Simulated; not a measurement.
# C₂H₈S₂Si: single points with varied inputs, part 2 of 2

Gaussian basis; the settings change from run to run. The steps go on from the part before.

## 6. BHLYP/def2-SVPD

Set apart from the defaults: atoms shaken by 0.03 Å, the search for lower states set to off.

in.yaml

```yaml
crystal:
  periodic: [false, false, false]
  atoms:
    - {symbol: C, position_ang: [-1.744921, 0.934284, 0.972354]}
    - {symbol: C, position_ang: [-0.299966, 1.191966, 0.442617]}
    - {symbol: S, position_ang: [0.890866, 0.104843, 1.215985]}
    - {symbol: S, position_ang: [0.349956, -1.671791, 0.438861]}
    - {symbol: Si, position_ang: [1.653583, -1.627431, -1.294718]}
    - {symbol: H, position_ang: [-2.441305, 1.618677, 0.437438]}
    - {symbol: H, position_ang: [-1.815214, 1.004190, 2.037141]}
    - {symbol: H, position_ang: [-2.034525, -0.106059, 0.716208]}
    - {symbol: H, position_ang: [-0.075102, 2.202823, 0.723234]}
    - {symbol: H, position_ang: [-0.230027, 1.101103, -0.582397]}
    - {symbol: H, position_ang: [1.398944, -2.871993, -2.072342]}
    - {symbol: H, position_ang: [1.263641, -0.390813, -2.064936]}
    - {symbol: H, position_ang: [2.996929, -1.522185, -0.901815]}
basis:
  gaussian: {orbitals: def2-SVPD}
hamiltonian: {xc: {name: BHLYP}}
scf: {lower_state_search: off}
```

The run is started by

```
> dft run in.yaml --threads 4 --pin off --events-out ev --progress --plain --max-ram 10444MiB
```

Standard output (excerpt; [...] marks lines left out):

```text
Functional definition: BHLYP
  name "BHLYP"
  cite "Becke, J. Chem. Phys. 98, 1372 (1993) doi:10.1063/1.464304"
  cite "Becke, Phys. Rev. A 38, 3098 (1988) doi:10.1103/PhysRevA.38.3098"
  cite "Lee, Yang & Parr, Phys. Rev. B 37, 785 (1988) doi:10.1103/PhysRevB.37.785"
[...]
1745 factors; their error is unknown
[...]
mean field -31741.14541483 eV, -1166.4655790740 hartree, gradient 3.8e-6 eV, S^2 0.000000; 0 other end points of the search recorded, 0 dependent functions left out
reference -31741.14563623 eV, -1166.4655872100 hartree; 33, 33 occupied and 149, 149 virtual orbitals, 1745 factors
Total energy: -31741.14563623 eV, -1166.4655872100 hartree
Checks for a lower state left out: stability, starts, cluster_reference, orbital_swaps, neighbouring_geometries, increment
```

Run time: 3.9 s. Hardware: 4 threads of Intel Xeon at 2.50GHz, shared host.

## 7. CAM-B3LYP/cc-pVTZ-DK

Set apart from the defaults: charge +1, multiplicity 2, coordinates scaled by 1.25, D3(BJ) dispersion.

in.yaml

```yaml
crystal:
  periodic: [false, false, false]
  atoms:
    - {symbol: C, position_ang: [-2.199016, 1.142643, 1.171437]}
    - {symbol: C, position_ang: [-0.435677, 1.490316, 0.586670]}
    - {symbol: S, position_ang: [1.133157, 0.142834, 1.506578]}
    - {symbol: S, position_ang: [0.508728, -2.169437, 0.556848]}
    - {symbol: Si, position_ang: [2.073132, -2.006318, -1.607334]}
    - {symbol: H, position_ang: [-3.074261, 2.012260, 0.583509]}
    - {symbol: H, position_ang: [-2.301598, 1.274404, 2.525419]}
    - {symbol: H, position_ang: [-2.576748, -0.124970, 0.835473]}
    - {symbol: H, position_ang: [-0.022733, 2.741692, 0.957938]}
    - {symbol: H, position_ang: [-0.326236, 1.412746, -0.772039]}
    - {symbol: H, position_ang: [1.792050, -3.555805, -2.596002]}
    - {symbol: H, position_ang: [1.601188, -0.524195, -2.620474]}
    - {symbol: H, position_ang: [3.853636, -1.879423, -1.109525]}
basis:
  gaussian: {orbitals: cc-pVTZ-DK}
total_charge: 1
magnetization: {spin_polarized: true, initial_magnetization: 1}
hamiltonian: {xc: {name: CAM-B3LYP}, dispersion: d3bj}
```

The command is unchanged.

Standard output (excerpt; [...] marks lines left out):

```text
Functional definition: CAM-B3LYP
  name "CAM-B3LYP"
  cite "Yanai, Tew & Handy, Chem. Phys. Lett. 393, 51 (2004) doi:10.1016/j.cplett.2004.06.011"
  cite "Iikura, Tsuneda, Yanai & Hirao, J. Chem. Phys. 115, 3540 (2001) doi:10.1063/1.1383587"
  cite "Becke, Phys. Rev. A 38, 3098 (1988) doi:10.1103/PhysRevA.38.3098"
  cite "Lee, Yang & Parr, Phys. Rev. B 37, 785 (1988) doi:10.1103/PhysRevB.37.785"
  cite "Vosko, Wilk & Nusair, Can. J. Phys. 58, 1200 (1980) doi:10.1139/p80-159"
[...]
  # Exact exchange under (alpha + beta erf(omega r))/r, Becke's under what is left of 1/r.
[...]
1667 factors; their error is unknown
399 factors; integrals over basis functions are off by at most 1.8e-5 eV
[...]
mean field -31812.05974692 eV, -1169.0716327107 hartree, gradient 1.4e-5 eV, S^2 0.781597; 6 other end points of the search recorded, 0 dependent functions left out
reference -31812.05992591 eV, -1169.0716392885 hartree; 33, 32 occupied and 241, 242 virtual orbitals, 1667 factors
Total energy: -31812.37143941 eV, -1169.0830871986 hartree
Relativity: scalar
```

Run time: 84 s. Hardware: 4 threads of Intel Xeon at 2.50GHz, shared host; peak memory 1.7 GiB.

⟨S²⟩ 0.782.

## 8. LC-wPBE/6-31G

Set apart from the defaults: charge +1, multiplicity 2, restricted open-shell orbitals.

in.yaml

```yaml
crystal:
  periodic: [false, false, false]
  atoms:
    - {symbol: C, position_ang: [-1.759213, 0.914114, 0.937150]}
    - {symbol: C, position_ang: [-0.348541, 1.192253, 0.469336]}
    - {symbol: S, position_ang: [0.906526, 0.114267, 1.205262]}
    - {symbol: S, position_ang: [0.406982, -1.735549, 0.445478]}
    - {symbol: Si, position_ang: [1.658506, -1.605054, -1.285867]}
    - {symbol: H, position_ang: [-2.459409, 1.609808, 0.466807]}
    - {symbol: H, position_ang: [-1.841278, 1.019523, 2.020335]}
    - {symbol: H, position_ang: [-2.061398, -0.099976, 0.668379]}
    - {symbol: H, position_ang: [-0.018186, 2.193354, 0.766351]}
    - {symbol: H, position_ang: [-0.260988, 1.130197, -0.617631]}
    - {symbol: H, position_ang: [1.433640, -2.844644, -2.076802]}
    - {symbol: H, position_ang: [1.280951, -0.419356, -2.096379]}
    - {symbol: H, position_ang: [3.082909, -1.503538, -0.887620]}
basis:
  gaussian: {orbitals: 6-31G}
total_charge: 1
magnetization: {spin_polarized: false, initial_magnetization: 1}
hamiltonian: {xc: {name: LC-wPBE}}
output: {forces: true}
```

The command is unchanged.

Standard output (excerpt; [...] marks lines left out):

```text
Functional definition: LC-wPBE
  name "LC-wPBE"
  cite "Vydrov & Scuseria, J. Chem. Phys. 125, 234109 (2006) doi:10.1063/1.2409292"
  cite "Heyd & Scuseria, J. Chem. Phys. 120, 7274 (2004) doi:10.1063/1.1668634"
  cite "Ernzerhof & Perdew, J. Chem. Phys. 109, 3313 (1998) doi:10.1063/1.476928"
  cite "Perdew, Burke & Ernzerhof, Phys. Rev. Lett. 77, 3865 (1996) doi:10.1103/PhysRevLett.77.3865"
  parent pbe
[...]
935 factors; integrals over basis functions are off by at most 1.8e-4 eV
446 factors; integrals over basis functions are off by at most 1.1e-5 eV
[...]
mean field -31728.97300461 eV, -1166.0182512491 hartree, gradient 4.2e-5 eV, S^2 0.750000; 2 other end points of the search recorded, 0 dependent functions left out
[...]
reference -31728.97300462 eV, -1166.0182512493 hartree; 33, 32 occupied and 40, 41 virtual orbitals, 935 factors
[...]
Atom 3 at     0.406982    -1.735549     0.445478 Å, force    -1.465261    -1.678807     0.946826 eV/Å
Atom 4 at     1.658506    -1.605054    -1.285867 Å, force     1.763365    -0.499918    -2.684740 eV/Å
Atom 5 at    -2.459409     1.609808     0.466807 Å, force     0.183824     0.016623    -0.004074 eV/Å
Atom 6 at    -1.841278     1.019523     2.020335 Å, force    -0.117044     0.084773    -0.000281 eV/Å
Atom 7 at    -2.061398    -0.099976     0.668379 Å, force    -0.154968     0.006367    -0.031782 eV/Å
Atom 8 at    -0.018186     2.193354     0.766351 Å, force    -0.119319     0.003533    -0.044107 eV/Å
Atom 9 at    -0.260988     1.130197    -0.617631 Å, force     0.028932    -0.181575    -0.096587 eV/Å
Atom 10 at     1.433640    -2.844644    -2.076802 Å, force    -0.194105     0.005432     0.271729 eV/Å
Atom 11 at     1.280951    -0.419356    -2.096379 Å, force    -0.202983     0.154756     0.179295 eV/Å
Atom 12 at     3.082909    -1.503538    -0.887620 Å, force    -0.026814     0.062437     0.268149 eV/Å
Dipole moment:     0.022021     0.509925    -0.188554 e Å
```

Run time: 6 s. Hardware: 4 threads of Intel Xeon at 2.50GHz, shared host.

Largest force 3.251 eV/Å.

## 9. PBE0-DH/def2-TZVP

Set apart from the defaults: charge -1, multiplicity 2.

Edit in.yaml of step 8 so:

```diff
@@ -17,6 +17,5 @@
 basis:
-  gaussian: {orbitals: 6-31G}
-total_charge: 1
-magnetization: {spin_polarized: false, initial_magnetization: 1}
-hamiltonian: {xc: {name: LC-wPBE}}
-output: {forces: true}
+  gaussian: {orbitals: def2-TZVP}
+total_charge: -1
+magnetization: {spin_polarized: true, initial_magnetization: 1}
+hamiltonian: {xc: {name: PBE0-DH}}
```

Same command.

Standard output (excerpt; [...] marks lines left out):

```text
Functional definition: PBE0-DH
  name "PBE0-DH"
  cite "Brémond & Adamo, J. Chem. Phys. 135, 024106 (2011) doi:10.1063/1.3604569"
  cite "Perdew, Burke & Ernzerhof, Phys. Rev. Lett. 77, 3865 (1996) doi:10.1103/PhysRevLett.77.3865"
[...]
1456 factors; integrals over basis functions are off by at most 1.2e-3 eV
[...]
mean field -31735.84888405 eV, -1166.2709351580 hartree, gradient 4.8e-6 eV, S^2 0.757432; 2 other end points of the search recorded, 0 dependent functions left out
17 core orbitals not correlated: weight in the atoms' cores, before any rotation towards them, 1.000 or more for the frozen orbitals, at most 0.000 for the correlated occupied ones
reference -31735.84890877 eV, -1166.2709360661 hartree; 17, 16 occupied and 187, 188 virtual orbitals, 1456 factors
second order -28.49676891 eV of doubles, -0.00000000 eV of singles
Total energy: -31739.41100488 eV, -1166.4018406838 hartree
```

It took 24 s on 4 threads of Intel Xeon at 2.50GHz, shared host; peak memory 0.81 GiB.

⟨S²⟩ 0.757.

## 10. B2PLYP/cc-pVTZ-DK

Options: multiplicity 3.

Edit in.yaml of step 9 so:

```diff
@@ -17,5 +17,5 @@
 basis:
-  gaussian: {orbitals: def2-TZVP}
-total_charge: -1
-magnetization: {spin_polarized: true, initial_magnetization: 1}
-hamiltonian: {xc: {name: PBE0-DH}}
+  gaussian: {orbitals: cc-pVTZ-DK}
+magnetization: {spin_polarized: true, initial_magnetization: 2}
+hamiltonian: {xc: {name: B2PLYP}}
+output: {forces: true}
```

The command is unchanged.

Standard output (excerpt; [...] marks lines left out):

```text
Functional definition: B2PLYP
  name "B2PLYP"
  cite "Grimme, J. Chem. Phys. 124, 034108 (2006) doi:10.1063/1.2148954"
  cite "Becke, Phys. Rev. A 38, 3098 (1988) doi:10.1103/PhysRevA.38.3098"
  cite "Lee, Yang & Parr, Phys. Rev. B 37, 785 (1988) doi:10.1103/PhysRevB.37.785"
[...]
1550 factors; integrals over basis functions are off by at most 1.1e-3 eV
[...]
mean field -31808.44384698 eV, -1168.9387508388 hartree, gradient 2.5e-6 eV, S^2 2.014561; 2 other end points of the search recorded, 0 dependent functions left out
17 core orbitals not correlated: weight in the atoms' cores, before any rotation towards them, 1.000 or more for the frozen orbitals, at most 0.000 for the correlated occupied ones
reference -31808.44403573 eV, -1168.9387577753 hartree; 17, 15 occupied and 240, 242 virtual orbitals, 1550 factors
second order -27.65761234 eV of doubles, -0.00000000 eV of singles
[...]
Atom 3 at     0.406982    -1.735549     0.445478 Å, force    -1.329330    -5.203811    -2.352525 eV/Å
Atom 4 at     1.658506    -1.605054    -1.285867 Å, force    -0.198922    -0.503264    -0.065583 eV/Å
Atom 5 at    -2.459409     1.609808     0.466807 Å, force     0.167708    -0.043297     0.061468 eV/Å
Atom 6 at    -1.841278     1.019523     2.020335 Å, force    -0.017898     0.028826    -0.094483 eV/Å
Atom 7 at    -2.061398    -0.099976     0.668379 Å, force     0.021617     0.115086     0.039664 eV/Å
Atom 8 at    -0.018186     2.193354     0.766351 Å, force    -0.302549    -0.106636    -0.163972 eV/Å
Atom 9 at    -0.260988     1.130197    -0.617631 Å, force     0.001219    -0.254405     0.055383 eV/Å
Atom 10 at     1.433640    -2.844644    -2.076802 Å, force     0.128056     0.200207     0.004620 eV/Å
Atom 11 at     1.280951    -0.419356    -2.096379 Å, force     0.073440    -0.015508     0.020208 eV/Å
Atom 12 at     3.082909    -1.503538    -0.887620 Å, force    -0.036315     0.054718    -0.059938 eV/Å
Dipole moment:    -0.179389     0.538541    -0.089427 e Å
```

Run time: 72 s. Hardware: 4 threads of Intel Xeon at 2.50GHz, shared host; peak memory 1.4 GiB.

Largest force 5.864 eV/Å, dipole 2.76 D, ⟨S²⟩ 2.015.

## 11. All runs side by side

```csv
level,charge,multiplicity,geometry,functions,energy (eV),time
BLYP/cc-pVTZ-DK,0,1,"relaxed, point charge",274,-31831.809,6.5 s
wB97X/ANO-RCC-VTZP,1,2,relaxed,274,-31823.257,46 s
B2PLYP/def2-mTZVP,0,1,"shaken, point charge",128,-31740.616,9.1 s
rPW86-PBE/cc-pVDZ,0,3,shaken,122,-31781.700,18 s
BHLYP/def2-SVPD,0,1,shaken,182,-31741.146,3.9 s
CAM-B3LYP/cc-pVTZ-DK,1,2,scaled,274,-31812.371,84 s
LC-wPBE/6-31G,1,2,relaxed,73,-31728.973,6 s
PBE0-DH/def2-TZVP,-1,2,relaxed,221,-31739.411,24 s
B2PLYP/cc-pVTZ-DK,0,3,relaxed,274,-31815.912,72 s
```

## 12. Summary of results

This closing draws on all 2 parts.

```
quantity                       value
    runs                           9
quickest      BHLYP/def2-SVPD, 3.9 s
 slowest  CAM-B3LYP/cc-pVTZ-DK, 84 s
```

The runs differ in state or geometry as well as level, so their energies can't be set against each other. CAM-B3LYP/cc-pVTZ-DK took 22 times as long as BHLYP/def2-SVPD. The jobs differ in tasks and options as well as level.
